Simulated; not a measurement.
# Re: other elements on the same sites

The structure type of Re is kept and its elements are changed: Re → Cr. Wanted are volume, gap and formation energy of each.

Computed with an electronic-structure code (DFT PBE, scalar-relativistic, plane waves, PAW, unless a step's input says otherwise).

1 further run of the same task is left out (set aside as unsound or not needed).

## Step 1: The structure to begin with

Symmetry: P6_3/mmc, No. 194, hexagonal system. Conventional cell: a = 2.777 Å, b = 2.777 Å, c = 8.951 Å, α = 90.00°, β = 90.00°, γ = 120.00°. Re (site symmetry -3m) is surrounded by 12 Re at 2.75 to 2.78 Å. Re (site symmetry -6m2) has 12 Re at 2.75 to 2.78 Å as nearest neighbours.

As a file:

```cif
data_structure
_symmetry_space_group_name_H-M 'P6_3/mmc'
_symmetry_Int_Tables_number 194
_cell_length_a 2.7767
_cell_length_b 2.7767
_cell_length_c 8.9505
_cell_angle_alpha 90.000
_cell_angle_beta 90.000
_cell_angle_gamma 120.000
_cell_volume 59.76
loop_
_atom_site_label
_atom_site_type_symbol
_atom_site_symmetry_multiplicity
_atom_site_Wyckoff_symbol
_atom_site_fract_x
_atom_site_fract_y
_atom_site_fract_z
_atom_site_occupancy
Re1 Re 2 a 0.00000 0.00000 0.00000 1
Re2 Re 2 c 0.33333 0.66667 0.25000 1
```

It goes back to an entry of the Materials Project.

It is the result of an earlier relaxation at this level (volume 14.94 Å³/atom; gap on the mesh: none (metal)).

## Step 2: Swap Re → Cr

Cr starts from the relaxed positions of Re, with all lengths scaled by 0.945, a guess from tabulated radii. Atoms that may carry a moment start with parallel spins.

## Step 3: Quick check of gap, pressure and forces (Cr)

input.yaml reads:

```yaml
crystal:
  lattice:
    - [2.6242056598, 0.0, 0.0]
    - [-1.3121028299, 2.2726287662, 0.0]
    - [0.0, 0.0, 8.4589150831]
  atoms:
    - { symbol: Cr, position: [0.0, 0.0, 0.0], spin: 3.0 }
    - { symbol: Cr, position: [0.3333333333, 0.6666666667, 0.25], spin: 3.0 }
    - { symbol: Cr, position: [0.0, 0.0, 0.5], spin: 3.0 }
    - { symbol: Cr, position: [0.6666666667, 0.3333333333, 0.75], spin: 3.0 }
basis:
  ecutwfc: 420
kpoints:
  mp_grid: { grid: [6, 6, 2] }
hamiltonian:
  xc: pbe
scf:
  occupations: { method: gaussian, width: 0.1 }
  lower_state_search: "off"
output:
  forces: true
  stress: true
  eigenvalues: true
  populations: true
magnetization:
  spin_polarized: true
```

On the command line:

```sh
dft run input.yaml --threads 1 --pin off --max-ram 2560MiB --backend cpu --events-out ev --progress --plain --runs-dir out
```

The program printed (excerpt; [...] marks lines left out):

```text
Warning: RAYON_NUM_THREADS=1 ignored (pool sized by the plan → 1); use --threads N
[...]
Pseudopotentials: kind: paw
Pseudopotential: Cr, paw, valence charge 14, recommended cutoff 420 eV (normal), Cr.paw
Functional definition: PBE
[...]
Crystal: 4 atoms, lattice volume = 50.448 Å³
Basis set: ecut = 420 eV, 1019 PW (Γ), exchange–correlation on 36×36×120 points (8 copies of the dense FFT grid, shifted against one another)
Bands: 41, of which v1, the nominal top of the filled ones, is band 28 counted from 1 (27 counted from 0)
Symmetry: 24 space group operations
Space group: P63/mmc (ITA 194), of the structure as read, at distance tolerance 3.7e-5 Å
Magnetic group: BNS 194.263 (UNI 1493), of the structure as read, at distance tolerance 3.7e-5 Å
k-points: 14 of 72
[...]
Starting moments: Σ|m| = 12 μB on 4 of 4 sites
[...]
SCF iter   1: F=—  HF=-13512.649859 eV  |F-HF|=—  |Δ(HF+E_count)|=         —  Δρ=2.20e-1 (↑2.20e-1 ↓6.46e-2)  dr2=2.08e1  dr2_m=6.59e0  M=5.885 μB ∫|m|=5.887 μB  β_m=0.30  ethr=3.10e-3  ⟨swp⟩=4.6  Hψ=3363  notcnv=0
[...]
spin=Collinear: Kerker preconditioning applied to the charge; magnetization (m = ρ↑ − ρ↓) channel mixes plain (no charge-response kernel on spin).
[...]
spin-set hold released at iteration 2 (the charge has settled, or the pull on large starting moments outlasts its swing): the magnetisation degrees of freedom join the quasi-Newton model from the next iteration; the mixer history was flushed
[...]
SCF iter  20: F=-13509.108085 eV  HF=-13509.108085 eV  |F-HF|=4.37e-9  |Δ(HF+E_count)|=   6.68e-9  Δρ=1.72e-6 (↑1.30e-6 ↓1.72e-6)  dr2=4.64e-9  dr2_m=2.43e-10  M=1.244 μB ∫|m|=1.245 μB  ethr=3.90e-11  ⟨swp⟩=1.4  Hψ=2741  notcnv=0
[...]
SCF converged after 20 iterations
Magnetization: 1.2442 μB (28.6221 up, 27.3779 down)
Absolute magnetization: 1.2453 μB (∫|ρ↑−ρ↓|, with the PAW one-centre terms)
Spin contamination: 0.0207 ħ² per cell (⟨S²⟩ above its minimum at these occupations)
Per-site moments (μB) at R_I (Å): [(0.4310663933201539, 1.0730997730069844), (0.12937474446149114, 1.0730997730069844), (0.4310663933201538, 1.0730997730069844), (0.12937474446149158, 1.0730997730069844)]
Free energy (F): -13509.108085 eV
[...]
E sigma→0 (E₀):  -13509.088430 eV
Entropy (-TS):   -0.039310 eV (-9.827 meV/atom)
Fermi energy:    17.350642 eV
[...]
--- Forces (eV/Å), atoms counted from 1 ---
  atom   1  Cr    -0.00000000     0.00000000     0.00000000
  atom   2  Cr    -0.00000000     0.00000000    -0.00000000
  atom   3  Cr    -0.00000000     0.00000000     0.00000000
  atom   4  Cr    -0.00000000    -0.00000000     0.00000000
[...]
--- Stress (GPa, compression-positive) ---
      -12.498017       0.000000       0.000000
        0.000000     -12.498017       0.000000
        0.000000       0.000000     -10.804040
  P = ⅓ Tr σ = -11.9334 GPa (-119.334 kbar)
--- Band table (eV; the first three rows and the last of 28) ---
[...]
--- Löwdin populations: 4 sites ---
  site symbol       q [e]    m [muB]
     0     Cr     13.9029     0.4802
     1     Cr     13.9135     0.1343
     2     Cr     13.9029     0.4802
     3     Cr     13.9135     0.1343
  spilling = 0.006556 (of n_electrons = 56.000000)
```

It took 7.5 s on 1 thread of Arm Neoverse V1, shared host; peak memory 0.32 GiB.

Site by site:

```tsv
atom	moment in the atom's sphere (μB)	Löwdin electrons
Cr1	0.43	13.90
Cr2	0.13	13.91
Cr3	0.43	13.90
Cr4	0.13	13.91
```

The Löwdin counts miss 0.37 of the 56 electrons, which the atomic orbitals do not span, so they are no charges.

The probe gives pressure -11.9 GPa, largest force 0.00 eV/Å, gap on this mesh none (metal). With stress or forces this large, a rough relaxation on a coarse mesh goes ahead of the careful one.

## Step 4: Rough relaxation on the coarse mesh (Cr)

input.yaml reads:

```yaml
crystal:
  lattice:
    - [2.6242056598, 0.0, 0.0]
    - [-1.3121028299, 2.2726287662, 0.0]
    - [0.0, 0.0, 8.4589150831]
  atoms:
    - { symbol: Cr, position: [0.0, 0.0, 0.0], spin: 0.47 }
    - { symbol: Cr, position: [0.3333333333, 0.6666666667, 0.25], spin: 0.14 }
    - { symbol: Cr, position: [0.0, 0.0, 0.5], spin: 0.47 }
    - { symbol: Cr, position: [0.6666666667, 0.3333333333, 0.75], spin: 0.14 }
basis:
  ecutwfc: 420
kpoints:
  mp_grid: { grid: [12, 12, 4] }
hamiltonian:
  xc: pbe
scf:
  occupations: { method: gaussian, width: 0.1 }
output:
  forces: true
  stress: true
  eigenvalues: true
  populations: true
magnetization:
  spin_polarized: true
relax:
  adjacent_minimum: "off"
  f_tol: 0.05
  max_steps: 60
  cell: { stress_tol: 0.5 }
```

On the command line:

```sh
dft run input.yaml --threads 1 --pin off --max-ram 2560MiB --backend cpu --events-out ev --progress --plain --runs-dir out
```

The program printed:

```text
Warning: RAYON_NUM_THREADS=1 ignored (pool sized by the plan → 1); use --threads N
Engine: dft, aarch64-unknown-linux-gnu
Pseudopotentials: kind: paw
Pseudopotential: Cr, paw, valence charge 14, recommended cutoff 420 eV (normal), Cr.paw
Functional definition: PBE
  parameter kappa = 0.804
  parameter beta = 0.06672455060314922
  exchange = pbe_x(kappa = kappa, mu = beta*pi^2/3)
  correlation = pbe_c(beta = beta)
Crystal: 4 atoms, lattice volume = 50.448 Å³
Basis set: ecut = 420 eV, 1019 PW (Γ), exchange–correlation on 36×36×120 points (8 copies of the dense FFT grid, shifted against one another)
Bands: 35, of which v1, the nominal top of the filled ones, is band 28 counted from 1 (27 counted from 0)
Symmetry: 24 space group operations
Space group: P63/mmc (ITA 194), of the structure as read, at distance tolerance 3.7e-5 Å
Magnetic group: BNS 194.263 (UNI 1493), of the structure as read, at distance tolerance 3.7e-5 Å
k-points: 57 of 576
Non-local potential: Cr, projectors of the file, l = 0: 3, l = 1: 2, l = 2: 3, l = 3: 1
PAW form: soft (Blöchl's): semilocal exchange-correlation on the pseudo side does not see the compensation charge
PAW one-centre angular grid: Cr, 590 points (default); XC on 64 Gauss nodes
Initial density: superposition of atomic densities (chi_scale 0.1, normalization cell)
Starting moments: Σ|m| = 1.22 μB on 4 of 4 sites
Initial wavefunctions: pseudopotential atomic-orbital guess
Functional: x = pbe(κ = 0.804, μ = 0.2195149727645171), c = pbe(β = 0.06672455060314922)
SCF iter   1: F=—  HF=-13517.201135 eV  |F-HF|=—  |Δ(HF+E_count)|=         —  Δρ=1.18e-1 (↑1.18e-1 ↓1.12e-1)  dr2=2.27e1  dr2_m=9.38e-3  M=1.063 μB ∫|m|=1.063 μB  β_m=0.30  ethr=3.10e-3  ⟨swp⟩=3.6  Hψ=11562  notcnv=0
Mixer restart at iter 1: flushing history
preconditioner: auto → Kerker (q_TF=auto, 2.776 Å⁻¹)  [metal: Δε(μ)=0.005 eV  Ē_g=3.968 eV  σ=0.100 eV  W_gap=0.03  n_scr=12 (ndim 8)  ℏωp=25.6 eV  f_vac=0.000  D(μ)=7.80/eV (n_scr^D=134)]
spin=Collinear: Kerker preconditioning applied to the charge; magnetization (m = ρ↑ − ρ↓) channel mixes plain (no charge-response kernel on spin).
SCF iter   2: F=—  HF=-13511.247716 eV  |F-HF|=—  |Δ(HF+E_count)|=    5.95e0  Δρ=5.92e-2 (↑5.92e-2 ↓5.88e-2)  dr2=6.44e0  dr2_m=1.16e-3  M=1.098 μB ∫|m|=1.098 μB  β_m=0.44  ethr=3.10e-3  ⟨swp⟩=2.5  Hψ=8415  notcnv=0  defer=146
SCF iter   3: F=—  HF=-13509.155953 eV  |F-HF|=—  |Δ(HF+E_count)|=    2.09e0  Δρ=1.55e-2 (↑1.53e-2 ↓1.55e-2)  dr2=2.57e-1  dr2_m=1.12e-3  M=1.130 μB ∫|m|=1.130 μB  β_m=0.69  ethr=3.10e-3  ⟨swp⟩=2.5  Hψ=7567  notcnv=0  defer=142
SCF iter   4: F=—  HF=-13509.144462 eV  |F-HF|=—  |Δ(HF+E_count)|=         —  Δρ=3.36e-3 (↑3.36e-3 ↓3.33e-3)  dr2=5.14e-3  dr2_m=2.96e-3  M=1.244 μB ∫|m|=1.244 μB  β_m=0.69  ethr=4.59e-4  ⟨swp⟩=3.1  Hψ=8718  notcnv=0  defer=130
Mixer restart at iter 4: flushing history
SCF iter   5: F=—  HF=-13509.148929 eV  |F-HF|=—  |Δ(HF+E_count)|=   4.47e-3  Δρ=4.29e-3 (↑4.29e-3 ↓1.54e-3)  dr2=5.03e-3  dr2_m=2.33e-3  M=1.303 μB ∫|m|=1.303 μB  β_m=0.84  ethr=9.19e-6  ⟨swp⟩=2.0  Hψ=7384  notcnv=0  defer=130
SCF iter   6: F=—  HF=-13509.150332 eV  |F-HF|=—  |Δ(HF+E_count)|=   1.40e-3  Δρ=1.44e-3 (↑9.18e-4 ↓1.44e-3)  dr2=6.63e-4  dr2_m=5.09e-4  M=1.329 μB ∫|m|=1.330 μB  β_m=0.91  ethr=8.99e-6  ⟨swp⟩=2.0  Hψ=7210  notcnv=0  defer=130
SCF iter   7: F=—  HF=-13509.150032 eV  |F-HF|=—  |Δ(HF+E_count)|=   2.99e-4  Δρ=9.72e-4 (↑9.72e-4 ↓9.00e-4)  dr2=5.17e-4  dr2_m=2.56e-4  M=1.378 μB ∫|m|=1.379 μB  β_m=0.96  ethr=1.18e-6  ⟨swp⟩=2.3  Hψ=6877  notcnv=0  defer=128
SCF iter   8: F=—  HF=-13509.150113 eV  |F-HF|=—  |Δ(HF+E_count)|=   8.06e-5  Δρ=6.02e-4 (↑5.51e-4 ↓6.02e-4)  dr2=2.47e-4  dr2_m=9.29e-5  M=1.392 μB ∫|m|=1.393 μB  β_m=0.98  ethr=9.23e-7  ⟨swp⟩=2.3  Hψ=6850  notcnv=0  defer=128
SCF iter   9: F=—  HF=-13509.150137 eV  |F-HF|=—  |Δ(HF+E_count)|=   2.39e-5  Δρ=2.39e-4 (↑2.39e-4 ↓1.55e-4)  dr2=1.04e-5  dr2_m=1.58e-5  M=1.410 μB ∫|m|=1.411 μB  β_m=0.90  ethr=4.41e-7  ⟨swp⟩=2.2  Hψ=6216  notcnv=0  defer=128
SCF iter  10: F=—  HF=-13509.150113 eV  |F-HF|=—  |Δ(HF+E_count)|=   2.44e-5  Δρ=1.35e-4 (↑1.35e-4 ↓8.71e-5)  dr2=7.11e-6  dr2_m=3.94e-6  M=1.419 μB ∫|m|=1.420 μB  β_m=0.95  ethr=1.86e-8  ⟨swp⟩=2.1  Hψ=6148  notcnv=0  defer=128
SCF iter  11: F=—  HF=-13509.150110 eV  |F-HF|=—  |Δ(HF+E_count)|=   2.16e-6  Δρ=5.54e-5 (↑5.54e-5 ↓3.83e-5)  dr2=4.60e-7  dr2_m=9.01e-7  M=1.419 μB ∫|m|=1.421 μB  β_m=0.97  ethr=1.27e-8  ⟨swp⟩=2.0  Hψ=5538  notcnv=0  defer=128
SCF iter  12: F=—  HF=-13509.150110 eV  |F-HF|=—  |Δ(HF+E_count)|=   8.32e-8  Δρ=1.56e-5 (↑1.56e-5 ↓4.05e-6)  dr2=1.63e-7  dr2_m=2.79e-8  M=1.421 μB ∫|m|=1.422 μB  β_m=0.99  ethr=8.22e-10  ⟨swp⟩=2.9  Hψ=7166  notcnv=0  defer=128
SCF iter  13: F=—  HF=-13509.150110 eV  |F-HF|=—  |Δ(HF+E_count)|=   1.88e-8  Δρ=1.67e-6 (↑1.67e-6 ↓1.03e-6)  dr2=3.00e-9  dr2_m=4.17e-10  M=1.421 μB ∫|m|=1.422 μB  β_m=0.98  ethr=2.91e-10  ⟨swp⟩=2.1  Hψ=5152  notcnv=0  defer=128
SCF iter  14: F=—  HF=-13509.150110 eV  |F-HF|=—  |Δ(HF+E_count)|=   4.31e-9  Δρ=5.88e-6 (↑5.20e-6 ↓5.88e-6)  dr2=1.00e-7  dr2_m=9.53e-11  M=1.421 μB ∫|m|=1.422 μB  β_m=0.98  ethr=5.36e-12  ⟨swp⟩=2.8  Hψ=6969  notcnv=0  defer=128
SCF iter  15: F=-13509.150110 eV  HF=-13509.150110 eV  |F-HF|=9.46e-9  |Δ(HF+E_count)|=   3.25e-9  Δρ=1.77e-6 (↑1.66e-6 ↓1.77e-6)  dr2=9.69e-9  dr2_m=9.57e-12  M=1.421 μB ∫|m|=1.422 μB  ethr=5.36e-12  ⟨swp⟩=4.6  Hψ=11945  notcnv=0
the search or the solves at the SCF's close seem to have found levels that the self-consistency loop had missed (the run counts 3). By its estimate they hold under 1e-12 electrons; where the run keeps them, the occupations were computed again with them
SCF 1 converged in 15 iterations: F = -13509.150110 eV  dr2 = 9.69e-9
relax step   1: F+E_penalty+E_count = -13509.15011044 eV  Δ(F+E_penalty+E_count) = +0.000e0 eV  max|allowed force component| = 3.007e-16 eV/Å  Δτ_max = 0.0000 Å  P = -12.037 GPa  Ω = 50.448 Å³  (15 SCF iters, dr2 threshold 1.00e-7 eV, accepted)
[... from here on, the SCF cycles and remarks between the steps are left out ...]
relax step   2: F+E_penalty+E_count = -13509.27818527 eV  Δ(F+E_penalty+E_count) = -1.281e-1 eV  max|allowed force component| = 1.712e-16 eV/Å  Δτ_max = 0.0000 Å  P = -0.470 GPa  Ω = 47.630 Å³  energy of the carried Pulay correction = +1.252e-3 eV  (12 SCF iters, dr2 threshold 4.00e-7 eV, accepted)
relax step   3: F+E_penalty+E_count = -13509.30644346 eV  Δ(F+E_penalty+E_count) = -2.826e-2 eV  max|allowed force component| = 3.701e-17 eV/Å  Δτ_max = 0.0000 Å  P = +1.599 GPa  Ω = 47.186 Å³  energy of the carried Pulay correction = +1.459e-3 eV  (14 SCF iters, dr2 threshold 4.00e-7 eV, accepted)
relax step   4: F+E_penalty+E_count = -13509.35667269 eV  Δ(F+E_penalty+E_count) = -5.023e-2 eV  max|allowed force component| = 1.850e-17 eV/Å  Δτ_max = 0.0000 Å  P = +2.543 GPa  Ω = 47.028 Å³  energy of the carried Pulay correction = +1.539e-3 eV  (9 SCF iters, dr2 threshold 4.00e-7 eV, accepted)
relax step   5: F+E_penalty+E_count = -13509.36822040 eV  Δ(F+E_penalty+E_count) = -1.155e-2 eV  max|allowed force component| = 4.626e-18 eV/Å  Δτ_max = 0.0000 Å  P = +0.406 GPa  Ω = 47.570 Å³  energy of the carried Pulay correction = +1.301e-3 eV  (9 SCF iters, dr2 threshold 4.00e-7 eV, accepted)
relax step   6: F+E_penalty+E_count = -13509.37894875 eV  Δ(F+E_penalty+E_count) = -1.073e-2 eV  max|allowed force component| = 1.966e-17 eV/Å  Δτ_max = 0.0000 Å  P = +0.199 GPa  Ω = 47.546 Å³  energy of the carried Pulay correction = +1.307e-3 eV  (9 SCF iters, dr2 threshold 4.00e-7 eV, accepted)
relax step   7: F+E_penalty+E_count = -13509.37830951 eV  Δ(F+E_penalty+E_count) = +6.392e-4 eV  max|allowed force component| = 1.966e-17 eV/Å  Δτ_max = 0.0000 Å  P = +0.275 GPa  Ω = 47.546 Å³  stress off target by 2.78e-1 GPa  SCF on the basis re-selected at this cell (its energy is not comparable with the rows above)  (9 SCF iters)
basis re-selected at this cell: Δ(F+E_penalty+E_count) = +6.392e-4 eV, ΔP = +0.076 GPa vs the last step (what re-selecting the basis moved, of the pressure what is left beyond the Pulay correction that the steps carried, after the strain that the cell walked since its last selection, with what the two solves' SCF thresholds leave and, on support functions, any second-order correction that the steps lacked; it is no measure of the basis error at this ecutwfc). This SCF's stress stands 2.78e-1 GPa from its target on what of the cell is left free (relax.cell.stress_tol is 5.00e-1 GPa) and its largest allowed force component is 1.97e-17 eV/Å (relax.f_tol is 5.00e-2 eV/Å): within both
SCF converged after 9 iterations
Magnetization: -0.0000 μB (28.0000 up, 28.0000 down)
Absolute magnetization: 0.0000 μB (∫|ρ↑−ρ↓|, with the PAW one-centre terms)
Spin contamination: 0.0000 ħ² per cell (⟨S²⟩ above its minimum at these occupations)
Per-site moments (μB) at R_I (Å): [(1.1327521718290996e-7, 1.028819640467141), (-2.1958243592911026e-7, 1.028819640467141), (1.1327521719516444e-7, 1.028819640467141), (-2.1958243573832577e-7, 1.028819640467141)]
Free energy (F): -13509.378310 eV
Harris-Foulkes:  -13509.378310 eV  (|F-HF|=3.37e-9)
Internal energy: -13509.344085 eV  (E = F + TS)
E sigma→0 (E₀):  -13509.361197 eV
Entropy (-TS):   -0.034225 eV (-8.556 meV/atom)
Fermi energy:    18.645284 eV
--- Per-component energies (eV) ---
  E_band       = -604.395516
  E_kinetic    = 1373.626885
  E_local      = -4823.425083  (includes V_loc(G=0)·N_el)
  E_nonlocal   = 316.240701
  E_hartree    = 2101.185630
  E_xc         = -559.816269
  E_vxc        = -714.230650  (∫ρ·V_xc dr)
  E_paw        = -4780.442049  (= ΣΔE_a)
  E_vpaw       = -958.979883  (= ΣTr[D̂ρ^β])
  E_aug_tail   = 0.001394  (compensation charges beyond the density's cutoff)
  E_ewald      = -7136.715293
  E_smearing   = -0.034225  (= −TS)
  E_closure    = 0.000000  (closes the sum)
  Σ components = -13509.378310   (vs F -13509.378310, Δ=0.00e0)
--- Forces (eV/Å), atoms counted from 1 ---
  atom   1  Cr     0.00000000    -0.00000000    -0.00000000
  atom   2  Cr     0.00000000     0.00000000     0.00000000
  atom   3  Cr     0.00000000     0.00000000     0.00000000
  atom   4  Cr     0.00000000    -0.00000000    -0.00000000
  max |Σ_I F_I| component: 4.63e-18 eV/Å
--- Stress (GPa, compression-positive) ---
        0.278405      -0.000000      -0.000000
        0.000000       0.278405      -0.000000
       -0.000000      -0.000000       0.267931
  P = ⅓ Tr σ = 0.2749 GPa (2.749 kbar)
--- Band table (eV; the first three rows and the last of 114) ---
  k-point 0 ↑: bands = ["-52.9271", "-52.8683", "-52.8602", "-52.8008", "-24.5854", "-24.2454", "-24.2402", "-23.8898", "-23.7566", "-23.7566", "-23.7262", "-23.7262", "-23.7180", "-23.7180", "-23.6874", "-23.6874", "11.0241", "12.9871", "13.0029", "14.5664", "17.0606", "17.0756", "17.5055", "18.1997", "18.1997", "18.2815", "18.2815", "18.4513", "18.4513", "18.4690", "18.5494", "18.5494", "19.7950", "19.7950", "20.2278"]
[... 3 lines left out ...]
--- Relaxed structure (6 steps of the walk, 6 accepted, 1 SCFs on fresh bases) ---
  F+E_penalty+E_count = -13509.37830951 eV   max|allowed force component| = 1.966e-17 eV/Å   (the final SCF, on the basis selected at the relaxed cell)
  cell:  # Å, volume = 47.5459 Å³
    - [2.4941082193142807, -1.4589936427194722e-33, 3.014623016226996e-19]
    - [-1.2470541096571404, 2.1599610777137372, -1.507311508113498e-19]
    - [9.717393911664443e-19, 0.0, 8.825757777469715]
  atoms:
    - { symbol: Cr, position: [-5.442105134059329e-34, 1.271168859421044e-34, 4.174142345706049e-35] }
    - { symbol: Cr, position: [0.33333333333333337, 0.6666666666666667, 0.24999999999999997] }
    - { symbol: Cr, position: [-4.574083617919685e-34, 2.118614765701739e-34, 0.49999999999999994] }
    - { symbol: Cr, position: [0.6666666666666667, 0.33333333333333337, 0.7499999999999999] }
--- Löwdin populations: 4 sites ---
  site symbol       q [e]    m [muB]
     0     Cr     13.9111     0.0000
     1     Cr     13.9112    -0.0000
     2     Cr     13.9111     0.0000
     3     Cr     13.9112    -0.0000
  spilling = 0.006348 (of n_electrons = 56.000000)
```

It took 2.1 min on 1 thread of Arm Neoverse V1, shared host; peak memory 0.44 GiB.

Step by step:

```
step  energy from step 1 (eV/cell)  largest force component (eV/Å)  pressure (GPa)  volume (Å³)
   1                        0.0000                          0.0000          -12.04        50.45
   2                       -0.1281                          0.0000           -0.47        47.63
   3                       -0.1563                          0.0000            1.60        47.19
   4                       -0.2066                          0.0000            2.54        47.03
   5                       -0.2181                          0.0000            0.41        47.57
   6                       -0.2288                          0.0000            0.20        47.55
   7                       -0.2282                          0.0000            0.27        47.55
```

Step 1 is the start. Step 7 repeats the geometry before it on a plane-wave basis chosen anew for that cell, so its energy need not be comparable with the rows above.

|  | before | after | change |
| --- | --- | --- | --- |
| a (Å) | 2.624 | 2.494 | -5.0 % |
| b (Å) | 2.624 | 2.494 | -5.0 % |
| c (Å) | 8.459 | 8.826 | +4.3 % |
| volume (Å³/atom) | 12.61 | 11.89 | -5.8 % |
| shortest distance (Å) | 2.601 | 2.494 | -4.1 % |
| space group (0.01 Å) | P6_3/mmc | P6_3/mmc | same |

The run keeps the 24 symmetry operations of the start, so it could not have lowered the symmetry.

By site:

```tsv
atom	Löwdin electrons
Cr1	13.91
Cr2	13.91
Cr3	13.91
Cr4	13.91
```

The Löwdin counts miss 0.36 of the 56 electrons, which the atomic orbitals do not span, so they are no charges.

[end of part 1 of 2]
